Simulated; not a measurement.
# Sm2F: one candidate of a structure search, part 2 of 2

Aim: relax a trial structure of Sm2F and see where it ends.

DFT PBE, scalar-relativistic, plane waves, PAW; 4f electrons in the core of a trivalent norm-conserving potential. The steps go on from the part before.

### 4 Full relaxation

The end of the coarse run is made exact in the group found at a tolerance of 0.06 Å and reduced to its primitive cell.

input.yaml

```yaml
crystal:
  lattice:
    - [5.5221583807, 0.0, 0.0]
    - [-2.7610791904, 4.7823294414, 0.0]
    - [0.0, 0.0, 3.0789659286]
  atoms:
    - { symbol: Sm, position: [0.3333333333, 0.6666666667, 0.5] }
    - { symbol: Sm, position: [0.6666666667, 0.3333333333, 0.5] }
    - { symbol: F, position: [0.0, 0.0, 0.0] }
basis:
  ecutwfc: 690
kpoints:
  mp_grid: { grid: [12, 12, 16] }
hamiltonian:
  xc: pbe
  pseudopotentials:
    kind: paw
    paw: { Sm: "pseudopotentials/pbe/nc/lanthanide_3plus/Sm.nc.paw" }
scf:
  occupations: { method: gaussian, width: 0.1 }
output:
  forces: true
  stress: true
  eigenvalues: true
  write_density: true
  write_potential: true
  elf: true
  volumetric_format: npy
relax:
  adjacent_minimum: "off"
  f_tol: 0.01
  max_steps: 80
  cell: { stress_tol: 0.05 }
```

Launch:

```console
> dft run input.yaml --threads 1 --pin off --max-ram 2560MiB --backend cpu --events-out ev --progress --plain --runs-dir out
```

The log of the run:

```text
Warning: RAYON_NUM_THREADS=1 ignored (pool sized by the plan → 1); use --threads N
Sm: read from a norm-conserving record beside PAW files; such a site has no one-centre terms, and under a hybrid no exact exchange with its core (scaled_semilocal), whatever hamiltonian.pseudopotentials.frozen_core_exchange says
Engine: dft, x86_64-unknown-linux-gnu
Pseudopotentials: kind: paw
Pseudopotential: Sm, nc, valence charge 11, recommended cutoff 680.284656 eV (normal), <dir>
Pseudopotential: F, paw, valence charge 7, recommended cutoff 420 eV (normal), F.paw
Functional definition: PBE
  parameter kappa = 0.804
  parameter beta = 0.06672455060314922
  exchange = pbe_x(kappa = kappa, mu = beta*pi^2/3)
  correlation = pbe_c(beta = beta)
Crystal: 3 atoms, lattice volume = 81.312 Å³
Basis set: ecut = 690 eV, 3343 PW (Γ), exchange–correlation on 96×96×54 points (8 copies of the dense FFT grid, shifted against one another)
Bands: 19, of which v1, the nominal top of the filled ones, is band 15 counted from 1 (14 counted from 0)
Symmetry: 24 space group operations
Space group: P6/mmm (ITA 191), of the structure as read, at distance tolerance 4.3e-5 Å
k-points: 171 of 2304
Non-local potential: Sm, projectors of the file, l = 0: 2, l = 1: 2, l = 2: 2, l = 3: 1
Non-local potential: F, projectors of the file, l = 0: 2, l = 1: 2, l = 2: 1
PAW form: soft (Blöchl's): semilocal exchange-correlation on the pseudo side does not see the compensation charge
PAW one-centre angular grid: F, 110 points (default); XC on 64 Gauss nodes
Initial density: superposition of atomic densities (chi_scale 0.1, normalization cell, long waves kept (reshape's long-wave potential 0.08 eV rms))
Initial wavefunctions: pseudopotential atomic-orbital guess
Functional: x = pbe(κ = 0.804, μ = 0.2195149727645171), c = pbe(β = 0.06672455060314922)
SCF iter   1: F=—  HF=-3038.088471 eV  |F-HF|=—  |Δ(HF+E_count)|=         —  Δρ=5.22e-1  dr2=3.69e2  ethr=3.10e-3  ⟨swp⟩=6.2  Hψ=16701  notcnv=0
preconditioner: auto → Kerker (q_TF=auto, 2.298 Å⁻¹)  [metal: Δε(μ)=0.003 eV  Ē_g=4.716 eV  σ=0.100 eV  W_gap=0.02  n_scr=14 (ndim 8)  ℏωp=14.8 eV  f_vac=0.000  D(μ)=3.53/eV (n_scr^D=32)]
SCF iter   2: F=—  HF=-3002.697253 eV  |F-HF|=—  |Δ(HF+E_count)|=    3.54e1  Δρ=3.26e-1  dr2=4.80e1  ethr=3.10e-3  ⟨swp⟩=4.5  Hψ=16792  notcnv=0  defer=37
SCF iter   3: F=—  HF=-2988.789441 eV  |F-HF|=—  |Δ(HF+E_count)|=    1.39e1  Δρ=1.32e-1  dr2=1.02e1  ethr=3.10e-3  ⟨swp⟩=4.1  Hψ=11064  notcnv=0  defer=8
SCF iter   4: F=—  HF=-2986.554098 eV  |F-HF|=—  |Δ(HF+E_count)|=    2.24e0  Δρ=6.05e-2  dr2=3.07e0  ethr=3.10e-3  ⟨swp⟩=4.0  Hψ=8765  notcnv=0  defer=6
SCF iter   5: F=—  HF=-2986.213261 eV  |F-HF|=—  |Δ(HF+E_count)|=   3.41e-1  Δρ=1.43e-2  dr2=1.61e-1  ethr=3.10e-3  ⟨swp⟩=2.4  Hψ=7443  notcnv=0  defer=1
SCF iter   6: F=—  HF=-2986.195580 eV  |F-HF|=—  |Δ(HF+E_count)|=   1.77e-2  Δρ=1.03e-2  dr2=7.61e-2  ethr=5.54e-4  ⟨swp⟩=1.9  Hψ=4896  notcnv=0  defer=4
SCF iter   7: F=—  HF=-2986.181504 eV  |F-HF|=—  |Δ(HF+E_count)|=   1.41e-2  Δρ=2.45e-3  dr2=8.53e-3  ethr=2.62e-4  ⟨swp⟩=2.0  Hψ=5010  notcnv=0  defer=4
SCF iter   8: F=—  HF=-2986.179923 eV  |F-HF|=—  |Δ(HF+E_count)|=   1.58e-3  Δρ=1.94e-3  dr2=5.63e-3  ethr=2.94e-5  ⟨swp⟩=2.0  Hψ=4930  notcnv=0  defer=4
SCF iter   9: F=—  HF=-2986.178983 eV  |F-HF|=—  |Δ(HF+E_count)|=   9.40e-4  Δρ=8.47e-4  dr2=1.24e-3  ethr=1.94e-5  ⟨swp⟩=1.0  Hψ=3247  notcnv=0  defer=4
SCF iter  10: F=—  HF=-2986.178727 eV  |F-HF|=—  |Δ(HF+E_count)|=   2.56e-4  Δρ=1.09e-4  dr2=8.45e-6  ethr=4.27e-6  ⟨swp⟩=2.0  Hψ=4367  notcnv=0  defer=5
SCF iter  11: F=—  HF=-2986.178741 eV  |F-HF|=—  |Δ(HF+E_count)|=   1.40e-5  Δρ=1.12e-5  dr2=1.06e-7  ethr=2.91e-8  ⟨swp⟩=2.0  Hψ=5362  notcnv=0  defer=5
SCF iter  12: F=-2986.178741 eV  HF=-2986.178741 eV  |F-HF|=1.44e-9  |Δ(HF+E_count)|=   4.00e-8  Δρ=2.42e-6  dr2=4.29e-9  ethr=3.45e-10  ⟨swp⟩=13.0  Hψ=30902  notcnv=0
SCF 1 converged in 12 iterations: F = -2986.178741 eV  dr2 = 4.29e-9
relax step   1: F+E_penalty+E_count = -2986.17874093 eV  Δ(F+E_penalty+E_count) = +0.000e0 eV  max|allowed force component| = 1.850e-17 eV/Å  Δτ_max = 0.0000 Å  P = +0.168 GPa  Ω = 81.312 Å³  (12 SCF iters, dr2 threshold 1.00e-7 eV, accepted)
Crystal: 3 atoms, lattice volume = 81.743 Å³
Basis set: ecut = 690 eV, 3367 PW (Γ), exchange–correlation on 96×96×54 points (8 copies of the dense FFT grid, shifted against one another)
Initial density: handed on by an earlier stage of this run
Initial wavefunctions: those handed on with the density
iter 1 solved again at ethr=1.71e-5 eV; its pass at ethr=3.10e-3 eV (dr2=4.95e-3 eV) is discarded
SCF iter   1: F=—  HF=-2986.180487 eV  |F-HF|=—  |Δ(HF+E_count)|=         —  Δρ=1.98e-3  dr2=4.98e-3  ethr=1.71e-5  ⟨swp⟩=1.9  Hψ=21245  notcnv=0
preconditioner: auto → Kerker (q_TF=auto, 2.296 Å⁻¹)  [metal: Δε(μ)=0.002 eV  Ē_g=3.435 eV  σ=0.100 eV  W_gap=0.01  n_scr=14 (ndim 8)  ℏωp=13.6 eV  f_vac=0.000  D(μ)=6.54/eV (n_scr^D=68)]
SCF iter   2: F=—  HF=-2986.179740 eV  |F-HF|=—  |Δ(HF+E_count)|=   7.47e-4  Δρ=7.62e-4  dr2=1.28e-3  ethr=1.71e-5  ⟨swp⟩=1.3  Hψ=3352  notcnv=0
SCF iter   3: F=—  HF=-2986.179423 eV  |F-HF|=—  |Δ(HF+E_count)|=   3.17e-4  Δρ=2.21e-4  dr2=1.75e-4  ethr=4.43e-6  ⟨swp⟩=1.6  Hψ=3488  notcnv=0
SCF iter   4: F=—  HF=-2986.179387 eV  |F-HF|=—  |Δ(HF+E_count)|=   3.59e-5  Δρ=1.07e-4  dr2=2.36e-5  ethr=6.03e-7  ⟨swp⟩=2.0  Hψ=4335  notcnv=0
SCF iter   5: F=—  HF=-2986.179382 eV  |F-HF|=—  |Δ(HF+E_count)|=   5.45e-6  Δρ=2.57e-5  dr2=5.25e-7  ethr=8.12e-8  ⟨swp⟩=2.0  Hψ=4784  notcnv=0
SCF iter   6: F=-2986.179383 eV  HF=-2986.179383 eV  |F-HF|=4.93e-9  |Δ(HF+E_count)|=   5.68e-7  Δρ=8.66e-6  dr2=5.84e-8  ethr=1.03e-9  ⟨swp⟩=11.5  Hψ=27907  notcnv=0
SCF 2 converged in 6 iterations: F = -2986.179383 eV  dr2 = 5.84e-8
relax step   2: F+E_penalty+E_count = -2986.17938254 eV  Δ(F+E_penalty+E_count) = -6.416e-4 eV  max|allowed force component| = 5.397e-17 eV/Å  Δτ_max = 0.0000 Å  P = -0.028 GPa  Ω = 81.743 Å³  energy of the carried Pulay correction = -8.498e-6 eV  (6 SCF iters, dr2 threshold 3.00e-7 eV, accepted)
Crystal: 3 atoms, lattice volume = 81.686 Å³
iter 1 solved again at ethr=3.87e-7 eV; its pass at ethr=3.10e-3 eV (dr2=1.12e-4 eV) is discarded
SCF iter   1: F=—  HF=-2986.179476 eV  |F-HF|=—  |Δ(HF+E_count)|=         —  Δρ=3.30e-4  dr2=1.43e-4  ethr=3.87e-7  ⟨swp⟩=3.1  Hψ=22160  notcnv=0
preconditioner: auto → Kerker (q_TF=auto, 2.296 Å⁻¹)  [metal: Δε(μ)=0.001 eV  Ē_g=3.398 eV  σ=0.100 eV  W_gap=0.01  n_scr=14 (ndim 8)  ℏωp=13.6 eV  f_vac=0.000  D(μ)=6.48/eV (n_scr^D=68)]
SCF iter   2: F=—  HF=-2986.179454 eV  |F-HF|=—  |Δ(HF+E_count)|=   2.22e-5  Δρ=1.48e-4  dr2=3.97e-5  ethr=3.87e-7  ⟨swp⟩=1.1  Hψ=3275  notcnv=0
SCF iter   3: F=—  HF=-2986.179455 eV  |F-HF|=—  |Δ(HF+E_count)|=   1.30e-6  Δρ=3.46e-5  dr2=3.34e-6  ethr=1.37e-7  ⟨swp⟩=1.5  Hψ=3913  notcnv=0
SCF iter   4: F=—  HF=-2986.179454 eV  |F-HF|=—  |Δ(HF+E_count)|=   6.59e-7  Δρ=1.68e-5  dr2=6.72e-7  ethr=1.15e-8  ⟨swp⟩=2.0  Hψ=4243  notcnv=0
iter 5 did not close the SCF: its close was put off for the readings that it lacked (scf_convergence_deferred on its scf_iter line)
SCF iter   5: F=-2986.179454 eV  HF=-2986.179454 eV  |F-HF|=1.24e-8  |Δ(HF+E_count)|=   2.00e-7  Δρ=5.07e-6  dr2=1.84e-8  ethr=2.32e-9  ⟨swp⟩=2.1  Hψ=4722  notcnv=0
SCF iter   6: F=-2986.179454 eV  HF=-2986.179454 eV  |F-HF|=1.17e-9  |Δ(HF+E_count)|=   1.63e-8  Δρ=2.08e-6  dr2=2.72e-9  ethr=6.33e-11  ⟨swp⟩=7.2  Hψ=23187  notcnv=0
SCF 3 converged in 6 iterations: F = -2986.179454 eV  dr2 = 2.72e-9
relax step   3: F+E_penalty+E_count = -2986.17945428 eV  Δ(F+E_penalty+E_count) = -7.174e-5 eV  max|allowed force component| = 4.009e-17 eV/Å  Δτ_max = 0.0000 Å  P = +0.007 GPa  Ω = 81.686 Å³  energy of the carried Pulay correction = -7.382e-6 eV  (6 SCF iters, dr2 threshold 6.61e-8 eV, accepted)
Initial wavefunctions: pseudopotential atomic-orbital guess (no wavefunctions were taken with the density)
iter 1 solved again at ethr=8.56e-8 eV; its pass at ethr=3.10e-3 eV (dr2=2.48e-5 eV) is discarded
SCF iter   1: F=—  HF=-2986.179442 eV  |F-HF|=—  |Δ(HF+E_count)|=         —  Δρ=1.82e-5  dr2=6.46e-9  ethr=8.56e-8  ⟨swp⟩=5.0  Hψ=27356  notcnv=0
eigensolver tolerance schedule: the retry pair's looser diagonalisation over-reported the residual by 3843.06 of it (diagonalisation noise at 0.12 of the residual, at the tolerance the schedule requests for it); recorded, not acted on — ethr = c·dr2/N_el stays at c = 1.0e-1
preconditioner: auto → Kerker (q_TF=auto, 2.296 Å⁻¹)  [metal: Δε(μ)=0.002 eV  Ē_g=3.402 eV  σ=0.100 eV  W_gap=0.01  n_scr=14 (ndim 8)  ℏωp=13.6 eV  f_vac=0.000  D(μ)=6.49/eV (n_scr^D=68)]
SCF iter   2: F=—  HF=-2986.179461 eV  |F-HF|=—  |Δ(HF+E_count)|=   1.86e-5  Δρ=9.18e-6  dr2=1.67e-9  ethr=2.23e-11  ⟨swp⟩=3.7  Hψ=8285  notcnv=0
SCF iter   3: F=—  HF=-2986.179462 eV  |F-HF|=—  |Δ(HF+E_count)|=   1.43e-6  Δρ=5.60e-7  dr2=9.18e-11  ethr=5.76e-12  ⟨swp⟩=2.3  Hψ=5534  notcnv=0
SCF iter   4: F=—  HF=-2986.179462 eV  |F-HF|=—  |Δ(HF+E_count)|=   3.75e-9  Δρ=1.58e-7  dr2=3.32e-11  ethr=1.00e-12  ⟨swp⟩=1.9  Hψ=3478  notcnv=0
iter 5 did not close the SCF: its close was put off for the readings that it lacked (scf_convergence_deferred on its scf_iter line)
SCF iter   5: F=-2986.179462 eV  HF=-2986.179462 eV  |F-HF|=8.19e-12  |Δ(HF+E_count)|=  1.96e-11  Δρ=7.74e-8  dr2=3.05e-12  ethr=1.00e-12  ⟨swp⟩=1.6  Hψ=3377  notcnv=0
iter 6 did not close the SCF: its close was put off for the readings that it lacked (scf_convergence_deferred on its scf_iter line)
SCF iter   6: F=-2986.179462 eV  HF=-2986.179462 eV  |F-HF|=5.46e-12  |Δ(HF+E_count)|=  4.09e-12  Δρ=3.53e-8  dr2=8.90e-13  ethr=1.00e-12  ⟨swp⟩=1.2  Hψ=3280  notcnv=0
iter 7 did not close the SCF: its close was put off for the readings that it lacked (scf_convergence_deferred on its scf_iter line)
SCF iter   7: F=-2986.179462 eV  HF=-2986.179462 eV  |F-HF|=0.00e0  |Δ(HF+E_count)|=  5.00e-12  Δρ=6.57e-9  dr2=7.50e-14  ethr=1.00e-12  ⟨swp⟩=1.2  Hψ=3291  notcnv=0
iter 8 did not close the SCF: its close was put off for the readings that it lacked (scf_convergence_deferred on its scf_iter line)
SCF iter   8: F=-2986.179462 eV  HF=-2986.179462 eV  |F-HF|=9.09e-13  |Δ(HF+E_count)|=    0.00e0  Δρ=3.08e-9  dr2=5.10e-15  ethr=1.00e-12  ⟨swp⟩=1.2  Hψ=3284  notcnv=0
SCF iter   9: F=-2986.179462 eV  HF=-2986.179462 eV  |F-HF|=0.00e0  |Δ(HF+E_count)|=    0.00e0  Δρ=1.16e-9  dr2=7.06e-16  ethr=1.00e-12  ⟨swp⟩=3.9  Hψ=12216  notcnv=0
SCF 4 converged in 9 iterations: F = -2986.179462 eV  dr2 = 7.06e-16
relax step   4: F+E_penalty+E_count = -2986.17946224 eV  Δ(F+E_penalty+E_count) = -7.958e-6 eV  max|allowed force component| = 4.472e-17 eV/Å  Δτ_max = 0.0000 Å  P = +0.008 GPa  Ω = 81.686 Å³  stress off target by 1.19e-2 GPa  SCF on the basis re-selected at this cell (its energy is not comparable with the rows above)  (9 SCF iters)
basis re-selected at this cell: Δ(F+E_penalty+E_count) = -7.958e-6 eV, ΔP = +0.000 GPa vs the last step (what re-selecting the basis moved, of the pressure what is left beyond the Pulay correction that the steps carried, after the strain that the cell walked since its last selection, with what the two solves' SCF thresholds leave and, on support functions, any second-order correction that the steps lacked; it is no measure of the basis error at this ecutwfc). This SCF's stress stands 1.19e-2 GPa from its target on what of the cell is left free (relax.cell.stress_tol is 5.00e-2 GPa) and its largest allowed force component is 4.47e-17 eV/Å (relax.f_tol is 1.00e-2 eV/Å): within both
SCF converged after 9 iterations
Free energy (F): -2986.179462 eV
Harris-Foulkes:  -2986.179462 eV  (|F-HF|=0.00e0)
Internal energy: -2986.146990 eV  (E = F + TS)
E sigma→0 (E₀):  -2986.163226 eV
Entropy (-TS):   -0.032473 eV (-10.824 meV/atom)
Fermi energy:    8.748168 eV
--- Per-component energies (eV) ---
  E_band       = -230.428625
  E_kinetic    = 726.138569
  E_local      = -1575.951946  (includes V_loc(G=0)·N_el)
  E_nonlocal   = 139.179105
  E_hartree    = 510.114975
  E_xc         = -622.413404
  E_vxc        = -475.082447  (∫ρ·V_xc dr)
  E_paw        = -199.615015  (= ΣΔE_a)
  E_vpaw       = -64.942042  (= ΣTr[D̂ρ^β])
  E_aug_tail   = 0.000187  (compensation charges beyond the density's cutoff)
  E_ewald      = -1963.599459
  E_smearing   = -0.032473  (= −TS)
  E_closure    = 0.000000  (closes the sum)
  Σ components = -2986.179462   (vs F -2986.179462, Δ=0.00e0)
--- Forces (eV/Å), atoms counted from 1 ---
  atom   1  Sm     0.00000000     0.00000000     0.00000000
  atom   2  Sm    -0.00000000    -0.00000000    -0.00000000
  atom   3  F      0.00000000     0.00000000     0.00000000
  max |Σ_I F_I| component: 4.63e-18 eV/Å
--- Stress (GPa, compression-positive) ---
        0.011948      -0.000000       0.000000
       -0.000000       0.011948       0.000000
        0.000000       0.000000      -0.000176
  P = ⅓ Tr σ = 0.0079 GPa (0.079 kbar)
--- Band table (eV; the first three rows and the last of 171) ---
  k-point 0: bands = ["-32.8969", "-32.6886", "-12.9014", "-12.7697", "-12.7697", "-11.8466", "-11.8466", "-11.3136", "-11.1199", "5.0699", "5.0699", "5.8481", "6.2223", "7.8770", "8.4959", "9.7423", "9.7423", "10.4142", "10.4142"]
  k-point 1: bands = ["-32.8900", "-32.6820", "-12.8978", "-12.7609", "-12.7609", "-11.8396", "-11.8396", "-11.3890", "-11.1896", "5.0825", "5.0825", "5.8890", "6.2591", "8.0107", "8.7176", "9.7178", "9.7178", "10.4256", "10.4256"]
  k-point 2: bands = ["-32.8703", "-32.6630", "-12.8880", "-12.7355", "-12.7355", "-11.8195", "-11.8195", "-11.5979", "-11.3838", "5.1184", "5.1184", "5.8113", "6.5557", "8.4031", "9.3650", "9.6028", "9.6028", "10.4584", "10.4584"]
  k-point 170: bands = ["-32.6116", "-32.6116", "-12.8893", "-12.8893", "-12.7955", "-12.6325", "-12.0992", "-12.0992", "-11.5341", "5.0153", "5.3135", "5.3135", "6.9152", "8.7364", "8.7364", "9.2463", "9.8425", "9.8425", "11.4047"]
--- Relaxed structure (3 steps of the walk, 3 accepted, 1 SCFs on fresh bases) ---
  F+E_penalty+E_count = -2986.17946224 eV   max|allowed force component| = 4.472e-17 eV/Å   (the final SCF, on the basis selected at the relaxed cell)
  cell:  # Å, volume = 81.6861 Å³
    - [5.520840393932479, 2.8860634760904083e-11, 0.0]
    - [-2.7604201969912334, 4.781188031370385, 0.0]
    - [0.0, 0.0, 3.094618507720464]
  atoms:
    - { symbol: Sm, position: [0.3333333333333332, 0.6666666666666665, 0.5] }
    - { symbol: Sm, position: [0.6666666666666665, 0.3333333333333333, 0.5] }
    - { symbol: F, position: [-1.1895091773867876e-35, 1.3983262411435514e-36, 0.0] }
```

Run time: 6 min. Hardware: 1 thread of AMD EPYC (Zen 3), shared host; peak memory 0.71 GiB.

Relaxation path:

| step | energy from step 1 (eV/cell) | largest force component (eV/Å) | pressure (GPa) | volume (Å³) |
| --- | --- | --- | --- | --- |
| 1 | 0.0000 | 0.0000 | 0.17 | 81.31 |
| 2 | -0.0006 | 0.0000 | -0.03 | 81.74 |
| 3 | -0.0007 | 0.0000 | 0.01 | 81.69 |
| 4 | -0.0007 | 0.0000 | 0.01 | 81.69 |

Step 1 is the start. Step 4 repeats the geometry before it on a plane-wave basis chosen anew for that cell, so its energy need not be comparable with the rows above.

|  | before | after | change |
| --- | --- | --- | --- |
| a (Å) | 5.522 | 5.521 | 0.0 % |
| b (Å) | 5.522 | 5.521 | 0.0 % |
| c (Å) | 3.079 | 3.095 | +0.5 % |
| volume (Å³/atom) | 27.10 | 27.23 | +0.5 % |
| shortest distance (Å) | 3.079 | 3.095 | +0.5 % |
| space group (0.01 Å) | P6/mmm | P6/mmm | same |

The run keeps the 24 symmetry operations of the start, so it could not have lowered the symmetry.

Density in a lattice plane of the grid's cell (edges 5.52 and 5.52 Å, at 0.500 of the third edge), which holds Sm.

Values in e/Å³, 12 rows by 12 columns:
```
0.04 0.03 0.03 0.06 0.16 0.30 0.30 0.15 0.06 0.03 0.03 0.04
0.03 0.03 0.06 0.26 1.05 1.59 1.00 0.25 0.06 0.03 0.03 0.03
0.03 0.06 0.26 1.64 2.12 2.12 1.64 0.26 0.06 0.03 0.03 0.03
0.06 0.16 1.05 2.12 0.28 1.99 1.00 0.15 0.07 0.06 0.06 0.06
0.11 0.30 1.59 2.12 1.99 1.57 0.30 0.12 0.15 0.26 0.25 0.15
0.15 0.30 1.00 1.64 1.00 0.30 0.15 0.30 1.00 1.64 1.00 0.30
0.11 0.15 0.25 0.26 0.15 0.12 0.30 1.57 1.99 2.12 1.59 0.30
0.06 0.06 0.06 0.06 0.07 0.15 1.00 1.99 0.28 2.12 1.05 0.16
0.03 0.03 0.03 0.03 0.06 0.26 1.64 2.12 2.12 1.64 0.26 0.06
0.03 0.03 0.03 0.03 0.06 0.25 1.00 1.59 1.05 0.26 0.06 0.03
0.04 0.04 0.03 0.03 0.06 0.15 0.30 0.30 0.16 0.06 0.03 0.03
0.04 0.04 0.03 0.03 0.06 0.11 0.15 0.11 0.06 0.03 0.03 0.04
```
Columns run along the first of these edges and rows up along the second, over one cell in 12 and 12 even steps from the bottom left corner. Atoms in the plane (fractional): Sm at (0.33, 0.67), Sm at (0.67, 0.33).

ELF in the same plane.

Values, 12 rows by 12 columns:
```
0.02 0.02 0.03 0.06 0.15 0.27 0.26 0.14 0.06 0.04 0.02 0.02
0.03 0.03 0.06 0.34 0.73 0.82 0.76 0.32 0.05 0.04 0.03 0.02
0.06 0.06 0.34 0.87 0.67 0.67 0.87 0.34 0.06 0.06 0.04 0.04
0.10 0.15 0.73 0.67 0.01 0.62 0.76 0.15 0.09 0.06 0.05 0.06
0.11 0.27 0.82 0.67 0.62 0.80 0.26 0.11 0.15 0.34 0.32 0.14
0.11 0.26 0.76 0.87 0.76 0.26 0.11 0.26 0.76 0.87 0.76 0.26
0.11 0.14 0.32 0.34 0.15 0.11 0.26 0.80 0.62 0.67 0.82 0.27
0.10 0.06 0.05 0.06 0.09 0.15 0.76 0.62 0.01 0.67 0.73 0.15
0.06 0.04 0.04 0.06 0.06 0.34 0.87 0.67 0.67 0.87 0.34 0.06
0.03 0.02 0.03 0.04 0.05 0.32 0.76 0.82 0.73 0.34 0.06 0.03
0.02 0.02 0.02 0.04 0.06 0.14 0.26 0.27 0.15 0.06 0.03 0.02
0.02 0.02 0.03 0.06 0.10 0.11 0.11 0.11 0.10 0.06 0.03 0.02
```
Columns run along the first of these edges and rows up along the second, over one cell in 12 and 12 even steps from the bottom left corner. Atoms in the plane (fractional): Sm at (0.33, 0.67), Sm at (0.67, 0.33).

Both are smooth fields of the valence electrons: close to the nuclei they are not physical.

Outside the cores ELF peaks at 0.82 in the shell around F, 0.6 Å from F; 0.78 between the atoms, 2.2 Å from Sm.

### 5 The same system, input altered

input.yaml

```yaml
crystal:
  lattice:
    - [5.5208403939, 0.0, 0.0]
    - [-2.760420197, 4.7811880314, 0.0]
    - [0.0, 0.0, 3.0946185077]
  atoms:
    - { symbol: Sm, position: [0.3333333333, 0.6666666667, 0.5] }
    - { symbol: Sm, position: [0.6666666667, 0.3333333333, 0.5] }
    - { symbol: F, position: [0.0, 0.0, 0.0] }
kpoints:
  mp_grid: { grid: [12, 12, 16] }
hamiltonian:
  xc: pbe
  pseudopotentials:
    kind: paw
    paw: { Sm: "pseudopotentials/pbe/nc/lanthanide_3plus/Sm.nc.paw" }
  hubbard: { sites: [{ species: Sm, l: f, u_eff: 8.0 }], double_counting: fll }
scf:
  occupations: { method: fermi_dirac, width: 0.15 }
output:
  forces: true
  eigenvalues: true
  stress: true
```

Launch:

```console
> dft run input.yaml --threads 1 --pin off --max-ram 2560MiB --backend cpu --events-out ev --progress --plain --runs-dir out
```

The log of the run:

```text
Error: inconsistent input (hamiltonian.hubbard.sites[].l, hamiltonian.hubbard.sites[].shell): hamiltonian.hubbard: the Sm pseudopotential carries no l=3 pseudo-atomic shell — pick an l its table provides
```

Run time: 0.23 s. Hardware: 1 thread of AMD EPYC (Zen 3), shared host; peak memory 0.076 GiB.

### 6 Reading the log

The program refused the input before any cycle. It says: «inconsistent input (hamiltonian.hubbard.sites[].l, hamiltonian.hubbard.sites[].shell): hamiltonian.hubbard: the Sm pseudopotential carries no l=3 pseudo-atomic shell — pick an l its table provides»

In the input, hamiltonian.hubbard.sites is [{species: Sm, l: f, u_eff: 8.0}]. U was placed on a shell that is absent, full or empty, where it has nothing to correct.

Fix: delete hamiltonian.hubbard.sites.

### 7 What came out

This closing draws on all 2 parts. Changes of volume or cell count from the first structure of part 1.

| quantity | value |
| --- | --- |
| symmetry at the end (tolerance 0.05 Å) | space group P6/mmm (No. 191) |
| conventional cell | a = 5.521 Å, b = 5.521 Å, c = 3.095 Å, α = 90.00°, β = 90.00°, γ = 120.00° |
| volume | 27.23 Å³/atom |
| energy over the elements (uncorrected; H, N, O, F and Cl as molecules) | -0.04 eV/atom |
| gap on the mesh | none (metal) |

**Reading.** The space group P6/mmm (No. 191) is kept, and the volume per atom grows by 24.5 % from the first guess. The formation energy of this structure is too near zero to say whether it is bound against the elements. No finished test with a distortion of lower symmetry is shown, so the end may be a saddle point. Spin-orbit coupling is left out for Sm. The final runs have no spin polarisation, so a magnetic state may lie lower. The lanthanide's 4f electrons sit in the core of its potential, so it is trivalent by construction and shows no f bands or moments.
